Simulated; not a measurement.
# AlN: a line through a two-coordinate scan

Aim: follow the energy of AlN (F-43m, No. 216; 4 atoms in the cell) along one coordinate, equal normal strain along x, y and z, with the other held at amplitude of mode 6 (564 cm⁻¹) = −0.055 Å.

Program: an electronic-structure code. Level of theory: DFT PBE, scalar-relativistic, plane waves, PAW. These are calculated values, not measurements.

## 1. The structure to begin with

The structure is cubic, space group F-43m (No. 216). The conventional cell has a = 4.403 Å, b = 4.403 Å, c = 4.403 Å, α = 90.00°, β = 90.00°, γ = 90.00°. Al (site symmetry -43m) is surrounded by 4 N at 1.91 Å. N (site symmetry -43m) is surrounded by 4 Al at 1.91 Å.

Structure file:

```
Al N
1.0
     0.00000    2.20157    2.20157
     2.20157    0.00000    2.20157
     2.20157    2.20157    0.00000
Al N
1 1
Direct
  0.00000 0.00000 0.00000
  0.75000 0.75000 0.75000
```

It goes back to an entry of the Materials Project.

It is the result of an earlier relaxation at this level (volume 10.67 Å³/atom; gap on the mesh: 3.31 eV).

## 2. Plan of the line

The energy is mapped over a normal mode and a strain (zone-centre modes of the cell shown, which folds in the wave vector (0, 0, 1/2) of the primitive cell).

First coordinate, amplitude of mode 6 (564 cm⁻¹), largest displacement in the unstrained cell: 11 values from −0.069 Å. Second coordinate, equal normal strain along x, y and z: 7 values from −2.50 %.

Nothing else is relaxed (the pattern is fixed in fractional coordinates). Energies count from the relaxed high-symmetry cell. Points are written as (first, second).

The modes come from a phonon run on the reference cell, made beforehand.

Displacement patterns for an amplitude of 1 (Å):

| atom | x1 | y1 | z1 |
| --- | --- | --- | --- |
| Al1 | 0.577 | 0.577 | -0.577 |
| Al2 | -0.577 | -0.577 | 0.577 |
| N3 | -0.019 | -0.019 | 0.019 |
| N4 | 0.019 | 0.019 | -0.019 |

## 3. The run at (−0.055 Å, −2.50 %)

input.yaml reads:

```yaml
crystal:
  lattice:
    - [0.0, -2.1465290356, -2.1465290356]
    - [-2.1465290356, 0.0, -2.1465290356]
    - [2.1465290356, 2.1465290356, -4.2930580711]
  atoms:
    - { symbol: Al, position: [0.003618981, 0.003618981, -0.0108569431] }
    - { symbol: Al, position: [0.496381019, 0.496381019, 0.5108569431] }
    - { symbol: "N", position: [0.3748839253, 0.3748839253, 0.8753482242] }
    - { symbol: "N", position: [0.8751160747, 0.8751160747, 0.3746517758] }
basis:
  ecutwfc: 520.0
kpoints:
  mp_grid: { grid: [6, 6, 6] }
hamiltonian:
  xc: pbe
scf:
  occupations: { method: gaussian, width: 0.05 }
output:
  forces: true
  stress: true
  eigenvalues: true
```

The run is started by

```
> dft run input.yaml --threads 1 --pin off --max-ram 2048MiB --backend cpu --events-out ev --progress --plain --runs-dir out
```

Standard output, cut to the lines that bear on the results:

```text
Warning: RAYON_NUM_THREADS=1 ignored (pool sized by the plan → 1); use --threads N
[...]
Pseudopotentials: kind: paw
Pseudopotential: Al, paw, valence charge 3, recommended cutoff 420 eV (normal), Al.paw
Pseudopotential: N, paw, valence charge 5, recommended cutoff 420 eV (normal), N.paw
Functional definition: PBE
[...]
Crystal: 4 atoms, lattice volume = 39.561 Å³
Basis set: ecut = 520 eV, 1075 PW (Γ), exchange–correlation on 48×48×80 points (8 copies of the dense FFT grid, shifted against one another)
Bands: 12, of which v1, the nominal top of the filled ones, is band 8 counted from 1 (7 counted from 0)
Symmetry: 6 space group operations
Space group: R3m (ITA 160), of the structure as read, at distance tolerance 3.4e-5 Å
k-points: 32 of 216 (time reversal used)
[...]
SCF iter   1: F=—  HF=-1848.167969 eV  |F-HF|=—  |Δ(HF+E_count)|=         —  Δρ=1.11e-3  dr2=1.41e-4  ethr=1.77e-3  ⟨swp⟩=5.7  Hψ=2536  notcnv=0
[...]
SCF iter   6: F=-1848.168184 eV  HF=-1848.168184 eV  |F-HF|=3.14e-10  |Δ(HF+E_count)|=   1.78e-8  Δρ=1.13e-6  dr2=2.46e-10  ethr=5.54e-11  ⟨swp⟩=2.0  Hψ=1329  notcnv=0
[...]
SCF converged after 6 iterations
Free energy (F): -1848.168184 eV
[...]
E sigma→0 (E₀):  -1848.168184 eV
Fermi energy:    9.331790 eV
[...]
--- Forces (eV/Å), atoms counted from 1 ---
  atom   1  Al     1.06388432     1.06388432    -1.06388432
  atom   2  Al    -1.21808374    -1.21808374     1.21808374
  atom   3  N      0.13121555     0.13121555    -0.13121555
  atom   4  N      0.02298554     0.02298554    -0.02298554
[...]
--- Stress (GPa, compression-positive) ---
       17.525456       0.158350      -0.158350
        0.158350      17.525456      -0.158350
       -0.158350      -0.158350      17.525456
  P = ⅓ Tr σ = 17.5255 GPa (175.255 kbar)
--- Band table (eV; the first three rows and the last of 32) ---
  k-point 0: bands = ["-7.8402", "-5.4704", "1.4464", "6.7318", "6.7318", "7.5347", "7.8208", "7.8208", "12.1023", "15.4333", "17.7317", "18.9236"]
[...]
```

Run time: 2.8 s. Hardware: 1 thread of Arm Neoverse V1, shared host; peak memory 0.3 GiB.

On the map this point reads 262 meV.

## 4. The run at (−0.055 Å, −1.67 %)

input.yaml: that of step 3 with these lines changed.

```diff
@@ -2,5 +2,5 @@
   lattice:
-    - [0.0, -2.1465290356, -2.1465290356]
-    - [-2.1465290356, 0.0, -2.1465290356]
-    - [2.1465290356, 2.1465290356, -4.2930580711]
+    - [0.0, -2.164802052, -2.164802052]
+    - [-2.164802052, 0.0, -2.164802052]
+    - [2.164802052, 2.164802052, -4.3296041039]
   atoms:
```

The run is started by

```
> dft run input.yaml --threads 1 --pin off --max-ram 2048MiB --backend cpu --events-out ev --progress --plain --runs-dir out
```

Standard output, cut to the lines that bear on the results:

```text
Warning: RAYON_NUM_THREADS=1 ignored (pool sized by the plan → 1); use --threads N
[...]
Pseudopotentials: kind: paw
Pseudopotential: Al, paw, valence charge 3, recommended cutoff 420 eV (normal), Al.paw
Pseudopotential: N, paw, valence charge 5, recommended cutoff 420 eV (normal), N.paw
Functional definition: PBE
[...]
Crystal: 4 atoms, lattice volume = 40.580 Å³
Basis set: ecut = 520 eV, 1105 PW (Γ), exchange–correlation on 48×48×80 points (8 copies of the dense FFT grid, shifted against one another)
Bands: 12, of which v1, the nominal top of the filled ones, is band 8 counted from 1 (7 counted from 0)
Symmetry: 6 space group operations
Space group: R3m (ITA 160), of the structure as read, at distance tolerance 3.4e-5 Å
k-points: 32 of 216 (time reversal used)
[...]
SCF iter   1: F=—  HF=-1848.259140 eV  |F-HF|=—  |Δ(HF+E_count)|=         —  Δρ=1.09e-3  dr2=1.52e-4  ethr=1.77e-3  ⟨swp⟩=5.8  Hψ=2528  notcnv=0
[...]
SCF iter   6: F=-1848.259366 eV  HF=-1848.259366 eV  |F-HF|=2.04e-10  |Δ(HF+E_count)|=   1.89e-8  Δρ=9.33e-7  dr2=1.68e-10  ethr=5.58e-11  ⟨swp⟩=1.8  Hψ=1261  notcnv=0
[...]
SCF converged after 6 iterations
Free energy (F): -1848.259366 eV
[...]
E sigma→0 (E₀):  -1848.259366 eV
Fermi energy:    9.048734 eV
[...]
--- Forces (eV/Å), atoms counted from 1 ---
  atom   1  Al     1.02129813     1.02129813    -1.02129813
  atom   2  Al    -1.16771459    -1.16771459     1.16771459
  atom   3  N      0.10398222     0.10398222    -0.10398222
  atom   4  N      0.04243630     0.04243630    -0.04243630
[...]
--- Stress (GPa, compression-positive) ---
       11.271109       0.145237      -0.145237
        0.145237      11.271109      -0.145237
       -0.145237      -0.145237      11.271109
  P = ⅓ Tr σ = 11.2711 GPa (112.711 kbar)
--- Band table (eV; the first three rows and the last of 32) ---
  k-point 0: bands = ["-7.9665", "-5.6706", "1.2799", "6.4624", "6.4624", "7.2595", "7.5424", "7.5424", "11.6001", "14.9214", "17.2797", "18.4859"]
[...]
```

Run time: 2.2 s. Hardware: 1 thread of Arm Neoverse V1, shared host; peak memory 0.3 GiB.

That is 170 meV from the zero.

## 5. Point (−0.055 Å, −0.83 %)

input.yaml: that of step 4 with these lines changed.

```diff
@@ -2,5 +2,5 @@
   lattice:
-    - [0.0, -2.164802052, -2.164802052]
-    - [-2.164802052, 0.0, -2.164802052]
-    - [2.164802052, 2.164802052, -4.3296041039]
+    - [0.0, -2.1832952252, -2.1832952252]
+    - [-2.1832952252, 0.0, -2.1832952252]
+    - [2.1832952252, 2.1832952252, -4.3665904504]
   atoms:
```

The run is started by

```
> dft run input.yaml --threads 1 --pin off --max-ram 2048MiB --backend cpu --events-out ev --progress --plain --runs-dir out
```

Standard output, cut to the lines that bear on the results:

```text
Warning: RAYON_NUM_THREADS=1 ignored (pool sized by the plan → 1); use --threads N
[...]
Pseudopotentials: kind: paw
Pseudopotential: Al, paw, valence charge 3, recommended cutoff 420 eV (normal), Al.paw
Pseudopotential: N, paw, valence charge 5, recommended cutoff 420 eV (normal), N.paw
Functional definition: PBE
[...]
Crystal: 4 atoms, lattice volume = 41.629 Å³
Basis set: ecut = 520 eV, 1105 PW (Γ), exchange–correlation on 48×48×80 points (8 copies of the dense FFT grid, shifted against one another)
Bands: 12, of which v1, the nominal top of the filled ones, is band 8 counted from 1 (7 counted from 0)
Symmetry: 6 space group operations
Space group: R3m (ITA 160), of the structure as read, at distance tolerance 3.5e-5 Å
k-points: 32 of 216 (time reversal used)
[...]
SCF iter   1: F=—  HF=-1848.313864 eV  |F-HF|=—  |Δ(HF+E_count)|=         —  Δρ=1.06e-3  dr2=1.69e-4  ethr=1.77e-3  ⟨swp⟩=5.8  Hψ=2558  notcnv=0
[...]
SCF iter   6: F=-1848.314075 eV  HF=-1848.314075 eV  |F-HF|=1.92e-10  |Δ(HF+E_count)|=   1.99e-8  Δρ=8.49e-7  dr2=1.45e-10  ethr=5.75e-11  ⟨swp⟩=1.7  Hψ=1221  notcnv=0
[...]
SCF converged after 6 iterations
Free energy (F): -1848.314075 eV
[...]
E sigma→0 (E₀):  -1848.314075 eV
Fermi energy:    8.770154 eV
[...]
--- Forces (eV/Å), atoms counted from 1 ---
  atom   1  Al     0.97993831     0.97993831    -0.97993831
  atom   2  Al    -1.11884810    -1.11884810     1.11884810
  atom   3  N      0.07817246     0.07817246    -0.07817246
  atom   4  N      0.06074012     0.06074012    -0.06074012
[...]
--- Stress (GPa, compression-positive) ---
        5.557162       0.133214      -0.133214
        0.133214       5.557162      -0.133214
       -0.133214      -0.133214       5.557162
  P = ⅓ Tr σ = 5.5572 GPa (55.572 kbar)
--- Band table (eV; the first three rows and the last of 32) ---
  k-point 0: bands = ["-8.0902", "-5.8666", "1.1169", "6.1983", "6.1983", "6.9892", "7.2688", "7.2688", "11.1057", "14.4162", "16.8336", "18.0537"]
[...]
```

It took 2.3 s on 1 thread of Arm Neoverse V1, shared host; peak memory 0.3 GiB.

Energy on the map's scale: 116 meV.

## 6. The run at (−0.055 Å, 0.00 %)

input.yaml: that of step 5 with these lines changed.

```diff
@@ -2,5 +2,5 @@
   lattice:
-    - [0.0, -2.1832952252, -2.1832952252]
-    - [-2.1832952252, 0.0, -2.1832952252]
-    - [2.1832952252, 2.1832952252, -4.3665904504]
+    - [0.0, -2.2015682416, -2.2015682416]
+    - [-2.2015682416, 0.0, -2.2015682416]
+    - [2.2015682416, 2.2015682416, -4.4031364832]
   atoms:
```

The run is started by

```
> dft run input.yaml --threads 1 --pin off --max-ram 2048MiB --backend cpu --events-out ev --progress --plain --runs-dir out
```

Standard output, cut to the lines that bear on the results:

```text
[...]
SCF converged after 6 iterations
Free energy (F): -1848.333565 eV
[...]
E sigma→0 (E₀):  -1848.333565 eV
Fermi energy:    8.502393 eV
[...]
--- Forces (eV/Å), atoms counted from 1 ---
  atom   1  Al     0.94071208     0.94071208    -0.94071208
  atom   2  Al    -1.07255276    -1.07255276     1.07255276
  atom   3  N      0.05430546     0.05430546    -0.05430546
  atom   4  N      0.07753456     0.07753456    -0.07753456
[...]
--- Stress (GPa, compression-positive) ---
        0.470099       0.122039      -0.122039
        0.122039       0.470099      -0.122039
       -0.122039      -0.122039       0.470099
  P = ⅓ Tr σ = 0.4701 GPa (4.701 kbar)
--- Band table (eV; the first three rows and the last of 32) ---
  k-point 0: bands = ["-8.2086", "-6.0540", "0.9609", "5.9453", "5.9453", "6.7300", "7.0064", "7.0064", "10.6305", "13.9293", "16.4037", "17.6369"]
[...]
```

Run time: 2.3 s. Hardware: 1 thread of Arm Neoverse V1, shared host; peak memory 0.3 GiB.

Energy on the map's scale: 96 meV.

## 7. Grid point (−0.055 Å, 0.83 %)

input.yaml: that of step 6 with these lines changed.

```diff
@@ -2,5 +2,5 @@
   lattice:
-    - [0.0, -2.2015682416, -2.2015682416]
-    - [-2.2015682416, 0.0, -2.2015682416]
-    - [2.2015682416, 2.2015682416, -4.4031364832]
+    - [0.0, -2.219841258, -2.219841258]
+    - [-2.219841258, 0.0, -2.219841258]
+    - [2.219841258, 2.219841258, -4.439682516]
   atoms:
```

The run is started by

```
> dft run input.yaml --threads 1 --pin off --max-ram 2048MiB --backend cpu --events-out ev --progress --plain --runs-dir out
```

Standard output, cut to the lines that bear on the results:

```text
[...]
SCF converged after 6 iterations
Free energy (F): -1848.321086 eV
[...]
E sigma→0 (E₀):  -1848.321086 eV
Fermi energy:    8.241826 eV
[...]
--- Forces (eV/Å), atoms counted from 1 ---
  atom   1  Al     0.90302823     0.90302823    -0.90302823
  atom   2  Al    -1.02812504    -1.02812504     1.02812504
  atom   3  N      0.03197601     0.03197601    -0.03197601
  atom   4  N      0.09312004     0.09312004    -0.09312004
[...]
--- Stress (GPa, compression-positive) ---
       -4.106232       0.111644      -0.111644
        0.111644      -4.106232      -0.111644
       -0.111644      -0.111644      -4.106232
  P = ⅓ Tr σ = -4.1062 GPa (-41.062 kbar)
--- Band table (eV; the first three rows and the last of 32) ---
  k-point 0: bands = ["-8.3234", "-6.2356", "0.8098", "5.7000", "5.7000", "6.4782", "6.7515", "6.7515", "10.1680", "13.4544", "15.9844", "17.2300"]
[...]
```

It took 2.3 s on 1 thread of Arm Neoverse V1, shared host; peak memory 0.3 GiB.

On the map this point reads 109 meV.

## 8. Grid point (−0.055 Å, 1.67 %)

input.yaml: that of step 7 with these lines changed.

```diff
@@ -2,5 +2,5 @@
   lattice:
-    - [0.0, -2.219841258, -2.219841258]
-    - [-2.219841258, 0.0, -2.219841258]
-    - [2.219841258, 2.219841258, -4.439682516]
+    - [0.0, -2.2383344312, -2.2383344312]
+    - [-2.2383344312, 0.0, -2.2383344312]
+    - [2.2383344312, 2.2383344312, -4.4766688625]
   atoms:
```

The run is started by

```
> dft run input.yaml --threads 1 --pin off --max-ram 2048MiB --backend cpu --events-out ev --progress --plain --runs-dir out
```

Standard output, cut to the lines that bear on the results:

```text
[...]
SCF converged after 6 iterations
Free energy (F): -1848.278223 eV
[...]
E sigma→0 (E₀):  -1848.278223 eV
Fermi energy:    7.985172 eV
[...]
--- Forces (eV/Å), atoms counted from 1 ---
  atom   1  Al     0.86639178     0.86639178    -0.86639178
  atom   2  Al    -0.98498318    -0.98498318     0.98498318
  atom   3  N      0.01085874     0.01085874    -0.01085874
  atom   4  N      0.10773172     0.10773172    -0.10773172
[...]
--- Stress (GPa, compression-positive) ---
       -8.262163       0.102104      -0.102104
        0.102104      -8.262163      -0.102104
       -0.102104      -0.102104      -8.262163
  P = ⅓ Tr σ = -8.2622 GPa (-82.622 kbar)
--- Band table (eV; the first three rows and the last of 32) ---
  k-point 0: bands = ["-8.4361", "-6.4138", "0.6615", "5.4592", "5.4592", "6.2308", "6.5009", "6.5009", "9.7125", "12.9854", "15.5703", "16.8278"]
[...]
```

Wall time 2.6 s (1 thread of Arm Neoverse V1, shared host); peak memory 0.3 GiB.

On the map this point reads 152 meV.

## 9. Point (−0.055 Å, 2.50 %)

input.yaml: that of step 8 with these lines changed.

```diff
@@ -2,5 +2,5 @@
   lattice:
-    - [0.0, -2.2383344312, -2.2383344312]
-    - [-2.2383344312, 0.0, -2.2383344312]
-    - [2.2383344312, 2.2383344312, -4.4766688625]
+    - [0.0, -2.2566074476, -2.2566074476]
+    - [-2.2566074476, 0.0, -2.2566074476]
+    - [2.2566074476, 2.2566074476, -4.5132148953]
   atoms:
```

The run is started by

```
> dft run input.yaml --threads 1 --pin off --max-ram 2048MiB --backend cpu --events-out ev --progress --plain --runs-dir out
```

Standard output, cut to the lines that bear on the results:

```text
[...]
SCF converged after 6 iterations
Free energy (F): -1848.208136 eV
[...]
E sigma→0 (E₀):  -1848.208136 eV
Fermi energy:    7.738291 eV
[...]
--- Forces (eV/Å), atoms counted from 1 ---
  atom   1  Al     0.83160444     0.83160444    -0.83160444
  atom   2  Al    -0.94406733    -0.94406733     0.94406733
  atom   3  N     -0.00862325    -0.00862325     0.00862325
  atom   4  N      0.12108494     0.12108494    -0.12108494
[...]
--- Stress (GPa, compression-positive) ---
      -11.936415       0.093338      -0.093338
        0.093338     -11.936415      -0.093338
       -0.093338      -0.093338     -11.936415
  P = ⅓ Tr σ = -11.9364 GPa (-119.364 kbar)
--- Band table (eV; the first three rows and the last of 32) ---
  k-point 0: bands = ["-8.5442", "-6.5845", "0.5194", "5.2285", "5.2285", "5.9932", "6.2603", "6.2603", "9.2744", "12.5333", "15.1711", "16.4395"]
[...]
```

Wall time 2.7 s (1 thread of Arm Neoverse V1, shared host); peak memory 0.3 GiB.

On the map this point reads 222 meV.

## 10. The line in numbers

| equal normal strain along x, y and z (%) | step | energy (meV) | slope (meV per %) | pressure (GPa) | band gap on the k-mesh (eV) | largest force on an atom (eV/Å) |
| --- | --- | --- | --- | --- | --- | --- |
| −2.50 | 3 | 262 | −133 | 17.5 | 3.022 | 2.11 |
| −1.67 | 4 | 170 | −87 | 11.3 | 3.013 | 2.02 |
| −0.83 | 5 | 116 | −44 | 5.6 | 3.003 | 1.94 |
| 0.00 | 6 | 96 | −4 | 0.5 | 2.992 | 1.86 |
| 0.83 | 7 | 109 | 33 | −4.1 | 2.981 | 1.78 |
| 1.67 | 8 | 152 | 68 | −8.3 | 2.969 | 1.71 |
| 2.50 | 9 | 222 | 100 | −11.9 | 2.956 | 1.64 |

Energies count from the relaxed high-symmetry cell. Slopes come from the forces (and the stress, where the cell changes), not from differences of energies.

In words: Along the line the energy is lowest at 0.00 %, 96 meV from the zero. The highest point computed, at −2.50 %, lies 165 meV above the lowest. This is one cut through a surface in two coordinates; the map's lowest point lies off it. The cutoff or the k-mesh is coarse on purpose, so the map is rough. 

The gaps are Kohn-Sham values of a semilocal functional, not quasiparticle or optical gaps.
